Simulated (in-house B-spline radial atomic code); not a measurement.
**V²⁺: ionisation energy by several methods**

Wanted: one ionisation energy, V²⁺ to configuration [Ar] 3d2, up the ladder of functionals.

Method: scalar-relativistic (X2C), several functionals, spin-polarised; spherical all-electron atom at the radial basis limit. Code: in-house B-spline radial atomic code version 1.

**1. The system**

```
element       : vanadium (Z = 23)
charge        : +2
electrons     : 21
configuration : [Ar] 3d3
nucleus       : Fermi, rms radius 3.600 fm
```

Outer shells as boxes (Hund's rule):

[Ar] 3d3
```
[Ar] core
3d [↑ ][↑ ][↑ ][  ][  ]
```

Where spins are not typed, each open shell is filled with up spins first.

**2. revTPSS**

Settings of the run:

```ini
Z = 23
electrons = 21.0
configuration = [Ar] 3d3
hamiltonian = x2c
method = revtpss,revtpss
spin_polarised = True
nucleus = fermi
rms_radius = 3.6002
mass_number = 51
atomic_mass = 50.943957664
speed_of_light = 137.035999084
```

**3. BP86**

The settings differ from step 2 so:

```diff
@@ -4,3 +4,3 @@
 hamiltonian = x2c
-method = revtpss,revtpss
+method = b88,p86
 spin_polarised = True
```

**4. AM05**

The settings differ from step 3 so:

```diff
@@ -4,3 +4,3 @@
 hamiltonian = x2c
-method = b88,p86
+method = am05
 spin_polarised = True
```

**5. exchange-only LDA**

The settings differ from step 4 so:

```diff
@@ -4,3 +4,3 @@
 hamiltonian = x2c
-method = am05
+method = lda,
 spin_polarised = True
```

**6. LDA (PW92)**

The settings differ from step 5 so:

```diff
@@ -4,3 +4,3 @@
 hamiltonian = x2c
-method = lda,
+method = lda,pw
 spin_polarised = True
```

**7. PW91**

The settings differ from step 6 so:

```diff
@@ -4,3 +4,3 @@
 hamiltonian = x2c
-method = lda,pw
+method = pw91,pw91
 spin_polarised = True
```

**8. OLYP**

The settings differ from step 7 so:

```diff
@@ -4,3 +4,3 @@
 hamiltonian = x2c
-method = pw91,pw91
+method = optx,lyp
 spin_polarised = True
```

**9. RPBE**

The settings differ from step 8 so:

```diff
@@ -4,3 +4,3 @@
 hamiltonian = x2c
-method = optx,lyp
+method = rpbe,pbe
 spin_polarised = True
```

Q: The tabulated ionisation energy is 29.3111 ± 0.0025 eV (measured; NIST Atomic Spectra Database). What does each method give, and which comes nearest?

**Answer**, as computed:

| method | rung | total energy (hartree) | ΔSCF (eV) | −ε highest (eV) | ΔSCF less tabulated (eV) |
| --- | --- | --- | --- | --- | --- |
| exchange-only LDA | LDA | -944.3715 | 28.763 | 21.352 (3d up) | -0.548 |
| LDA (PW92) | LDA | -946.1618 | 30.086 | 22.539 (3d up) | +0.775 |
| BP86 | GGA | -948.5045 | 29.911 | 22.376 (3d up) | +0.600 |
| AM05 | GGA | -946.3426 | 29.843 | 22.301 (3d up) | +0.532 |
| PW91 | GGA | -948.4257 | 29.979 | 22.429 (3d up) | +0.668 |
| OLYP | GGA | -948.5439 | 29.966 | 22.330 (3d up) | +0.655 |
| RPBE | GGA | -948.3383 | 29.811 | 22.263 (3d up) | +0.500 |
| revTPSS | meta-GGA | -948.0999 | 29.607 | 22.078 (3d up) | +0.296 |

Against the tabulated ionisation energy, 29.3111 ± 0.0025 eV (measured; NIST Atomic Spectra Database), the best here is revTPSS (+0.296 eV) and the worst LDA (PW92) (+0.775 eV, or 2.6 %). Mean absolute error by rung (exchange-only levels left out): LDA 0.77 eV, GGA 0.59 eV, meta-GGA 0.30 eV. Relativistic terms that these runs lack can be as large as the gaps between close methods, so the nearest may be so by luck. Open shells are averaged (over orientations, and over spins where the run is restricted), while tables refer to the lowest levels. For the semilocal functionals minus the highest level recovers only 74 to 75 % of their own ΔSCF value, a mark of self-interaction.

**Sources of the measured values.**

NIST Atomic Spectra Database reports: ionisation energy of V²⁺ 29.3111 eV.

Time and hardware: 8 timed runs behind this took 0.24 to 0.42 s of wall time each (median 0.27 s), on one thread (processor not recorded).
